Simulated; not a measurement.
**NiI2: from the listed structure to its properties**

This session takes NiI2 and sets out to relax cell and atoms and compute bands, density of states and charges.

The COD entry's cell or inner coordinates are ideal or old and differ from later refinements, so a difference from it is no clean test against experiment.

Computed with an electronic-structure code (DFT PBEsol, scalar-relativistic, plane waves, PAW, unless a step's input says otherwise).

**The experiment to reproduce.**

From “Effects of Pressure on the Electronic and Magnetic Properties of Bulk NiI2”, 2023, arxiv:2306.04729, for a bulk crystal of NiI2 at 300 K: lattice constant a 3.922 Å; lattice constant c 19.808 Å.

The runs below are set against these values where they give the same quantity.

### 1 Starting point

The structure is trigonal, space group R-3m (No. 166). Conventional cell: a = 3.892 Å, b = 3.892 Å, c = 19.634 Å, α = 90.00°, β = 90.00°, γ = 120.00°. Around Ni (site symmetry -3m) lie 6 I at 2.78 Å. I (site symmetry 3m) is surrounded by 3 Ni at 2.78 Å.

Coordinates:

```cif
data_structure
_symmetry_space_group_name_H-M 'R-3m:H'
_symmetry_Int_Tables_number 166
_cell_length_a 3.8920
_cell_length_b 3.8920
_cell_length_c 19.6340
_cell_angle_alpha 90.000
_cell_angle_beta 90.000
_cell_angle_gamma 120.000
_cell_volume 257.56
loop_
_atom_site_label
_atom_site_type_symbol
_atom_site_symmetry_multiplicity
_atom_site_Wyckoff_symbol
_atom_site_fract_x
_atom_site_fract_y
_atom_site_fract_z
_atom_site_occupancy
Ni1 Ni 3 a 0.00000 0.00000 0.00000 1
I1 I 6 c 0.00000 0.00000 0.25000 1
```

The structure comes from the Crystallography Open Database.

### 2 Probe: one point at the start

Contents of input.yaml:

```yaml
crystal:
  lattice:
    - [1.946, 1.1235236238, 6.5446666667]
    - [-1.946, 1.1235236238, 6.5446666667]
    - [0.0, -2.2470472477, 6.5446666667]
  atoms:
    - { symbol: Ni, position: [0.0, 0.0, 0.0], spin: 2.0 }
    - { symbol: I, position: [0.25, 0.25, 0.25] }
    - { symbol: I, position: [0.75, 0.75, 0.75] }
basis:
  ecutwfc: 420
kpoints:
  mp_grid: { grid: [6, 6, 6] }
hamiltonian:
  xc: pbesol
scf:
  occupations: { method: gaussian, width: 0.1 }
  lower_state_search: "off"
output:
  forces: true
  stress: true
  eigenvalues: true
  populations: true
magnetization:
  spin_polarized: true
```

The run is started by

```console
$ dft run input.yaml --threads 1 --pin off --max-ram 2560MiB --backend cpu --events-out ev --progress --plain --runs-dir out
```

Log, shortened:

```text
Warning: RAYON_NUM_THREADS=1 ignored (pool sized by the plan → 1); use --threads N
[...]
Pseudopotentials: kind: paw
Pseudopotential: Ni, paw, valence charge 18, recommended cutoff 420 eV (normal), Ni.paw
Pseudopotential: I, paw, valence charge 17, recommended cutoff 420 eV (normal), I.paw
Functional definition: PBEsol
[...]
Crystal: 3 atoms, lattice volume = 85.855 Å³
Basis set: ecut = 420 eV, 1713 PW (Γ), FFT grids on a1−a3, a2−a3, a3, exchange–correlation on 54×54×96 points (8 copies of the dense FFT grid, shifted against one another)
Bands: 33, of which v1, the nominal top of the filled ones, is band 26 counted from 1 (25 counted from 0)
Symmetry: 12 space group operations
[...]
Free energy (F): -20669.669100 eV
[...]
E sigma→0 (E₀):  -20669.666397 eV
Entropy (-TS):   -0.005405 eV (-1.802 meV/atom)
Fermi energy:    8.391504 eV
[...]
--- Forces (eV/Å), atoms counted from 1 ---
  atom   1  Ni     0.00000000     0.00000000     0.00000000
  atom   2  I      0.00000000    -0.00000000     1.02359040
  atom   3  I      0.00000000     0.00000000    -1.02359040
[...]
--- Stress (GPa, compression-positive) ---
       -2.564173       0.000000       0.000000
        0.000000      -2.564173       0.000000
        0.000000       0.000000      -5.052901
  P = ⅓ Tr σ = -3.3937 GPa (-33.937 kbar)
--- Band table (eV; the first three rows and the last of 64) ---
[...]
--- Löwdin populations: 3 sites ---
  site symbol       q [e]    m [muB]
     0     Ni     17.3575     1.1886
     1      I     17.2002     0.3759
     2      I     17.2002     0.3759
  spilling = 0.004657 (of n_electrons = 52.000000)
```

It took 17 s on 1 thread of Intel Xeon 6975P-C (Granite Rapids), shared host; peak memory 0.47 GiB.

By site:

```tsv
atom	moment in the atom's sphere (μB)	Löwdin electrons
Ni1	1.25	17.36
I2	0.22	17.20
I3	0.22	17.20
```

The Löwdin counts miss 0.24 of the 52 electrons, which the atomic orbitals do not span, so they are no charges.

Read-out: pressure -3.4 GPa, largest force 1.02 eV/Å, gap on this mesh none (metal). Stress or forces are large, so a loose relaxation on a coarse mesh comes first.

### 3 Coarse relaxation

Contents of input.yaml:

```yaml
crystal:
  lattice:
    - [1.946, 1.1235236238, 6.5446666667]
    - [-1.946, 1.1235236238, 6.5446666667]
    - [0.0, -2.2470472477, 6.5446666667]
  atoms:
    - { symbol: Ni, position: [0.0, 0.0, 0.0], spin: 1.37 }
    - { symbol: I, position: [0.25, 0.25, 0.25], spin: 0.24 }
    - { symbol: I, position: [0.75, 0.75, 0.75], spin: 0.24 }
basis:
  ecutwfc: 420
kpoints:
  mp_grid: { grid: [6, 6, 6] }
hamiltonian:
  xc: pbesol
scf:
  occupations: { method: gaussian, width: 0.1 }
output:
  forces: true
  stress: true
  eigenvalues: true
  populations: true
magnetization:
  spin_polarized: true
relax:
  adjacent_minimum: "off"
  f_tol: 0.05
  max_steps: 80
  cell: { stress_tol: 0.5 }
```

The run is started by

```console
$ dft run input.yaml --threads 1 --pin off --max-ram 2560MiB --backend cpu --events-out ev --progress --plain --runs-dir out
```

Log:

```text
Warning: RAYON_NUM_THREADS=1 ignored (pool sized by the plan → 1); use --threads N
basis.fft_grid_basis auto: the FFT boxes are laid along the combinations [[1, 0, -1], [0, 1, -1], [0, 0, 1]] of the cell's own vectors, 3.892, 3.892 and 6.920 Å long. The dense box has 27×27×48 points. Along the cell's own vectors, as sized, it would have 48×48×48, 3.16 times as many. Of the 12 symmetry operations that the crystal satisfies within crystal.symmetry.tolerance (time reversal apart; of a slab, those that keep its plane) the dense box along the cell's own vectors carries 12, and the one as laid loses 8 of those. basis.fft_grid_basis: typed keeps the cell's own vectors: state it where this run's energies or levels are differenced outside the engine with another run's, or held beside a run that keeps those vectors.
Engine: dft, x86_64-unknown-linux-gnu
Pseudopotentials: kind: paw
Pseudopotential: Ni, paw, valence charge 18, recommended cutoff 420 eV (normal), Ni.paw
Pseudopotential: I, paw, valence charge 17, recommended cutoff 420 eV (normal), I.paw
Functional definition: PBEsol
  exchange = pbesol_x
  correlation = pbesol_c
Crystal: 3 atoms, lattice volume = 85.855 Å³
Basis set: ecut = 420 eV, 1713 PW (Γ), FFT grids on a1−a3, a2−a3, a3, exchange–correlation on 54×54×96 points (8 copies of the dense FFT grid, shifted against one another)
Bands: 33, of which v1, the nominal top of the filled ones, is band 26 counted from 1 (25 counted from 0)
Symmetry: 12 space group operations
Space group: R-3m (ITA 166), of the structure as read, at distance tolerance 4.4e-5 Å
Magnetic group: BNS 166.97 (UNI 1327), of the structure as read, at distance tolerance 4.4e-5 Å
k-points: 32 of 216
Non-local potential: Ni, projectors of the file, l = 0: 3, l = 1: 2, l = 2: 3, l = 3: 1
Non-local potential: I, projectors of the file, l = 0: 2, l = 1: 2, l = 2: 2, l = 3: 2
PAW form: soft (Blöchl's): semilocal exchange-correlation on the pseudo side does not see the compensation charge
PAW frozen core: Ni, regenerated for the run's functional, and the local potential with it (the file was generated under x = pbe(κ = 0.804, μ = 0.2195149727645171), c = pbe(β = 0.06672455060314922))
PAW frozen core: I, regenerated for the run's functional, and the local potential with it (the file was generated under x = pbe(κ = 0.804, μ = 0.2195149727645171), c = pbe(β = 0.06672455060314922))
PAW one-centre angular grid: Ni, 590 points (default); XC on 64 Gauss nodes
PAW one-centre angular grid: I, 590 points (default); XC on 64 Gauss nodes
Initial density: superposition of atomic densities (chi_scale 0.1, normalization cell, long waves kept (reshape's long-wave potential 0.11 eV rms))
Starting moments: Σ|m| = 1.85 μB on 3 of 3 sites
Initial wavefunctions: pseudopotential atomic-orbital guess
Functional: x = pbesol(κ = 0.804, μ = 0.12345679012345678), c = pbesol(β = 0.046)
SCF iter   1: F=—  HF=-20669.092897 eV  |F-HF|=—  |Δ(HF+E_count)|=         —  Δρ=8.22e-2 (↑4.18e-2 ↓8.22e-2)  dr2=1.60e1  dr2_m=3.83e-1  M=1.422 μB ∫|m|=1.428 μB  β_m=0.30  ethr=3.10e-3  ⟨swp⟩=8.0  Hψ=9582  notcnv=0
Mixer restart at iter 1: flushing history
preconditioner: auto → Kerker (q_TF=auto, 2.510 Å⁻¹)  [metal: Δε(μ)=0.023 eV  Ē_g=9.636 eV  σ=0.100 eV  W_gap=0.13  n_scr=28 (ndim 8)  ℏωp=19.6 eV  f_vac=0.045  D(μ)=3.31/eV (n_scr^D=28)]
spin=Collinear: Kerker preconditioning applied to the charge; magnetization (m = ρ↑ − ρ↓) channel mixes plain (no charge-response kernel on spin).
SCF iter   2: F=—  HF=-20669.982954 eV  |F-HF|=—  |Δ(HF+E_count)|=   8.90e-1  Δρ=2.93e-2 (↑1.45e-2 ↓2.93e-2)  dr2=4.26e0  dr2_m=9.13e-2  M=1.600 μB ∫|m|=1.614 μB  β_m=0.36  ethr=3.10e-3  ⟨swp⟩=3.3  Hψ=5020  notcnv=0  defer=84
SCF iter   3: F=—  HF=-20669.933187 eV  |F-HF|=—  |Δ(HF+E_count)|=   4.98e-2  Δρ=2.26e-2 (↑1.04e-2 ↓2.26e-2)  dr2=2.84e0  dr2_m=4.61e-2  M=1.552 μB ∫|m|=1.578 μB  β_m=0.46  ethr=3.10e-3  ⟨swp⟩=2.9  Hψ=3083  notcnv=0  defer=86
SCF iter   4: F=—  HF=-20669.335004 eV  |F-HF|=—  |Δ(HF+E_count)|=   5.98e-1  Δρ=1.26e-2 (↑9.22e-3 ↓1.26e-2)  dr2=3.12e-1  dr2_m=5.18e-3  M=1.592 μB ∫|m|=1.646 μB  β_m=0.73  ethr=3.10e-3  ⟨swp⟩=3.5  Hψ=3507  notcnv=0  defer=87
SCF iter   5: F=—  HF=-20669.627615 eV  |F-HF|=—  |Δ(HF+E_count)|=   2.93e-1  Δρ=1.08e-2 (↑4.03e-3 ↓1.08e-2)  dr2=7.12e-2  dr2_m=3.94e-2  M=1.745 μB ∫|m|=1.789 μB  β_m=0.87  ethr=6.00e-4  ⟨swp⟩=2.3  Hψ=3406  notcnv=0  defer=102
SCF iter   6: F=—  HF=-20669.668517 eV  |F-HF|=—  |Δ(HF+E_count)|=         —  Δρ=1.38e-2 (↑2.35e-3 ↓1.38e-2)  dr2=1.20e-1  dr2_m=4.44e-2  M=1.930 μB ∫|m|=1.980 μB  β_m=0.87  ethr=1.37e-4  ⟨swp⟩=1.8  Hψ=2259  notcnv=0  defer=102
Mixer restart at iter 6: flushing history
SCF iter   7: F=—  HF=-20669.732596 eV  |F-HF|=—  |Δ(HF+E_count)|=   6.41e-2  Δρ=1.16e-2 (↑9.41e-3 ↓1.16e-2)  dr2=1.99e-1  dr2_m=1.67e-3  M=1.892 μB ∫|m|=1.947 μB  β_m=0.67  ethr=1.37e-4  ⟨swp⟩=2.4  Hψ=4179  notcnv=0  defer=102
SCF iter   8: F=—  HF=-20669.673813 eV  |F-HF|=—  |Δ(HF+E_count)|=   5.88e-2  Δρ=7.10e-3 (↑1.07e-3 ↓7.10e-3)  dr2=4.36e-2  dr2_m=8.63e-3  M=1.945 μB ∫|m|=2.001 μB  β_m=0.69  ethr=1.37e-4  ⟨swp⟩=2.1  Hψ=4646  notcnv=0  defer=103
SCF iter   9: F=—  HF=-20669.668826 eV  |F-HF|=—  |Δ(HF+E_count)|=   4.99e-3  Δρ=6.33e-4 (↑3.93e-4 ↓6.33e-4)  dr2=1.74e-3  dr2_m=3.94e-5  M=1.937 μB ∫|m|=1.996 μB  β_m=0.84  ethr=8.38e-5  ⟨swp⟩=2.0  Hψ=2830  notcnv=0  defer=103
SCF iter  10: F=—  HF=-20669.669063 eV  |F-HF|=—  |Δ(HF+E_count)|=   2.37e-4  Δρ=6.94e-4 (↑3.01e-4 ↓6.94e-4)  dr2=1.38e-3  dr2_m=4.03e-5  M=1.929 μB ∫|m|=1.989 μB  β_m=0.92  ethr=3.35e-6  ⟨swp⟩=2.0  Hψ=2710  notcnv=0  defer=103
SCF iter  11: F=—  HF=-20669.669105 eV  |F-HF|=—  |Δ(HF+E_count)|=   4.22e-5  Δρ=2.71e-4 (↑2.71e-4 ↓2.68e-4)  dr2=4.59e-4  dr2_m=1.63e-6  M=1.930 μB ∫|m|=1.989 μB  β_m=0.82  ethr=2.65e-6  ⟨swp⟩=1.0  Hψ=2114  notcnv=0  defer=103
SCF iter  12: F=—  HF=-20669.669093 eV  |F-HF|=—  |Δ(HF+E_count)|=   1.20e-5  Δρ=6.83e-5 (↑6.83e-5 ↓5.89e-5)  dr2=4.56e-5  dr2_m=4.62e-7  M=1.931 μB ∫|m|=1.991 μB  β_m=0.86  ethr=8.82e-7  ⟨swp⟩=2.3  Hψ=2883  notcnv=0  defer=103
SCF iter  13: F=—  HF=-20669.669100 eV  |F-HF|=—  |Δ(HF+E_count)|=   6.20e-6  Δρ=5.55e-5 (↑1.50e-5 ↓5.55e-5)  dr2=4.76e-6  dr2_m=5.12e-7  M=1.932 μB ∫|m|=1.991 μB  β_m=0.93  ethr=8.76e-8  ⟨swp⟩=2.0  Hψ=2707  notcnv=0  defer=103
SCF iter  14: F=—  HF=-20669.669100 eV  |F-HF|=—  |Δ(HF+E_count)|=   1.93e-7  Δρ=1.83e-5 (↑3.10e-6 ↓1.83e-5)  dr2=3.72e-7  dr2_m=5.39e-8  M=1.931 μB ∫|m|=1.991 μB  β_m=0.97  ethr=9.15e-9  ⟨swp⟩=2.0  Hψ=2735  notcnv=0  defer=103
SCF iter  15: F=—  HF=-20669.669100 eV  |F-HF|=—  |Δ(HF+E_count)|=   6.41e-9  Δρ=4.02e-6 (↑1.80e-6 ↓4.02e-6)  dr2=1.51e-8  dr2_m=5.33e-9  M=1.931 μB ∫|m|=1.991 μB  β_m=0.98  ethr=7.16e-10  ⟨swp⟩=2.0  Hψ=2584  notcnv=0  defer=103
SCF iter  16: F=-20669.669100 eV  HF=-20669.669100 eV  |F-HF|=1.08e-9  |Δ(HF+E_count)|=   8.32e-9  Δρ=1.65e-6 (↑1.02e-6 ↓1.65e-6)  dr2=3.47e-9  dr2_m=1.04e-9  M=1.931 μB ∫|m|=1.991 μB  ethr=2.91e-11  ⟨swp⟩=10.5  Hψ=9992  notcnv=0
SCF 1 converged in 16 iterations: F = -20669.669100 eV  dr2 = 3.47e-9
relax step   1: F+E_penalty+E_count = -20669.66909972 eV  Δ(F+E_penalty+E_count) = +0.000e0 eV  max|allowed force component| = 1.024e0 eV/Å  Δτ_max = 0.0000 Å  P = -3.394 GPa  Ω = 85.855 Å³  (16 SCF iters, dr2 threshold 1.00e-7 eV, accepted)
[... 22 lines left out ...]
relax step   2: F+E_penalty+E_count = -20669.83001167 eV  Δ(F+E_penalty+E_count) = -1.609e-1 eV  max|allowed force component| = 3.495e-1 eV/Å  Δτ_max = 0.1946 Å  P = +0.843 GPa  Ω = 85.116 Å³  energy of the carried Pulay correction = +1.440e-4 eV  (11 SCF iters, dr2 threshold 3.00e-7 eV, accepted)
[... 17 lines left out ...]
relax step   3: F+E_penalty+E_count = -20669.84696462 eV  Δ(F+E_penalty+E_count) = -1.695e-2 eV  max|allowed force component| = 5.966e-2 eV/Å  Δτ_max = 0.0486 Å  P = -0.289 GPa  Ω = 85.014 Å³  energy of the carried Pulay correction = +1.639e-4 eV  (11 SCF iters, dr2 threshold 3.00e-7 eV, accepted)
[... 13 lines left out ...]
relax step   4: F+E_penalty+E_count = -20669.84799790 eV  Δ(F+E_penalty+E_count) = -1.033e-3 eV  max|allowed force component| = 9.902e-3 eV/Å  Δτ_max = 0.0089 Å  P = -0.042 GPa  Ω = 84.993 Å³  energy of the carried Pulay correction = +1.680e-4 eV  (8 SCF iters, dr2 threshold 2.22e-7 eV, accepted)
[... 13 lines left out ...]
relax step   5: F+E_penalty+E_count = -20669.84782395 eV  Δ(F+E_penalty+E_count) = +1.740e-4 eV  max|allowed force component| = 9.874e-3 eV/Å  Δτ_max = 0.0000 Å  P = -0.041 GPa  Ω = 84.993 Å³  stress off target by 9.69e-2 GPa  SCF on the basis re-selected at this cell (its energy is not comparable with the rows above)  (8 SCF iters)
basis re-selected at this cell: Δ(F+E_penalty+E_count) = +1.740e-4 eV, ΔP = +0.001 GPa vs the last step (what re-selecting the basis moved, of the pressure what is left beyond the Pulay correction that the steps carried, after the strain that the cell walked since its last selection, with what the two solves' SCF thresholds leave and, on support functions, any second-order correction that the steps lacked; it is no measure of the basis error at this ecutwfc). This SCF's stress stands 9.69e-2 GPa from its target on what of the cell is left free (relax.cell.stress_tol is 5.00e-1 GPa) and its largest allowed force component is 9.87e-3 eV/Å (relax.f_tol is 5.00e-2 eV/Å): within both
SCF converged after 8 iterations
Magnetization: 1.9513 μB (26.9756 up, 25.0244 down)
Absolute magnetization: 2.0168 μB (∫|ρ↑−ρ↓|, with the PAW one-centre terms)
Spin contamination: 0.0053 ħ² per cell (⟨S²⟩ above its minimum at these occupations)
Per-site moments (μB) at R_I (Å): [(1.1985528377283479, 1.1063371387773446), (0.2256077691539317, 1.1063371387773446), (0.22560776915393158, 1.106337138777345)]
Free energy (F): -20669.847824 eV
Harris-Foulkes:  -20669.847824 eV  (|F-HF|=8.62e-10)
Internal energy: -20669.843017 eV  (E = F + TS)
E sigma→0 (E₀):  -20669.845420 eV
Entropy (-TS):   -0.004807 eV (-1.602 meV/atom)
Fermi energy:    8.710352 eV
--- Per-component energies (eV) ---
  E_band       = -1145.531319
  E_kinetic    = 660.193063
  E_local      = -9557.769003  (includes V_loc(G=0)·N_el)
  E_nonlocal   = 466.189075
  E_hartree    = 4507.865289
  E_xc         = -337.002138
  E_vxc        = -363.817533  (∫ρ·V_xc dr)
  E_paw        = -11073.138032  (= ΣΔE_a)
  E_vpaw       = -1366.060785  (= ΣTr[D̂ρ^β])
  E_aug_tail   = 0.000526  (compensation charges beyond the density's cutoff)
  E_ewald      = -5337.203369
  E_core_change = 1.021573  (= ΣΔE_core)
  E_smearing   = -0.004807  (= −TS)
  E_closure    = -0.000000  (closes the sum)
  Σ components = -20669.847824   (vs F -20669.847824, Δ=0.00e0)
--- Forces (eV/Å), atoms counted from 1 ---
  atom   1  Ni     0.00000000     0.00000000     0.00000000
  atom   2  I      0.00000000    -0.00000000     0.00987395
  atom   3  I      0.00000000     0.00000000    -0.00987395
  max |Σ_I F_I| component: 1.73e-18 eV/Å
--- Stress (GPa, compression-positive) ---
       -0.096883       0.000000       0.000000
        0.000000      -0.096883      -0.000000
        0.000000      -0.000000       0.071885
  P = ⅓ Tr σ = -0.0406 GPa (-0.406 kbar)
--- Band table (eV; the first three rows and the last of 64) ---
  k-point 0 ↑: bands = ["-95.1095", "-55.6785", "-55.6328", "-55.6328", "-36.5286", "-36.5286", "-36.5286", "-36.5286", "-36.5074", "-36.5074", "-36.5050", "-36.5050", "-36.4998", "-36.4992", "-5.5745", "-4.3532", "3.0429", "4.7838", "4.7838", "6.3107", "6.3107", "6.6343", "7.6842", "7.6842", "7.6961", "8.6311", "8.6311", "12.2507", "12.7074", "14.6279", "14.6279", "16.2298", "17.0700"]
[... 3 lines left out ...]
--- Relaxed structure (4 steps of the walk, 4 accepted, 1 SCFs on fresh bases) ---
  F+E_penalty+E_count = -20669.84782395 eV   max|allowed force component| = 9.874e-3 eV/Å   (the final SCF, on the basis selected at the relaxed cell)
  cell:  # Å, volume = 84.9931 Å³
    - [1.9374516899818688, 1.1185882547362815, 6.536286357311383]
    - [-1.9374516899818688, 1.1185882547362815, 6.536286357311383]
    - [-4.394122400477018e-34, -2.2371765095224987, 6.536286357302838]
  atoms:
    - { symbol: Ni, position: [-3.900837223222346e-30, -3.9008289758347805e-30, 7.801352306033742e-30] }
    - { symbol: I, position: [0.2578930347600354, 0.2578930347600354, 0.2578930347600354] }
    - { symbol: I, position: [0.7421069652399647, 0.7421069652399647, 0.7421069652399647] }
--- Löwdin populations: 3 sites ---
  site symbol       q [e]    m [muB]
     0     Ni     17.3903     1.1299
     1      I     17.1694     0.4152
     2      I     17.1694     0.4152
  spilling = 0.005210 (of n_electrons = 52.000000)
```

Wall time 62 s (1 thread of Intel Xeon 6975P-C (Granite Rapids), shared host); peak memory 0.51 GiB.

Relaxation path:

```csv
step,E - E(step 1) (eV/cell),largest force component (eV/Å),pressure (GPa),volume (Å³)
1,0.0000,1.0236,-3.39,85.85
2,-0.1609,0.3495,0.84,85.12
3,-0.1779,0.0597,-0.29,85.01
4,-0.1789,0.0099,-0.04,84.99
5,-0.1787,0.0099,-0.04,84.99
```

Step 1 is the start. Step 5 repeats the geometry before it on a plane-wave basis chosen anew for that cell, so its energy need not be comparable with the rows above.

Lengths and angles in the start's conventional setting:

|  | before | after | change |
| --- | --- | --- | --- |
| a (Å) | 3.892 | 3.875 | -0.4 % |
| b (Å) | 3.892 | 3.875 | -0.4 % |
| c (Å) | 19.634 | 19.609 | -0.1 % |
| volume (Å³/atom) | 28.62 | 28.33 | -1.0 % |
| shortest distance (Å) | 2.780 | 2.682 | -3.5 % |
| space group (0.01 Å) | R-3m | R-3m | same |

Forces and stress were held to the start's 12 operations: a distortion of lower symmetry was not tested.

Site by site:

```tsv
atom	moment in the atom's sphere (μB)	Löwdin electrons
Ni1	1.20	17.39
I2	0.23	17.17
I3	0.23	17.17
```

The Löwdin counts miss 0.27 of the 52 electrons, which the atomic orbitals do not span, so they are no charges.

[end of part 1 of 3]
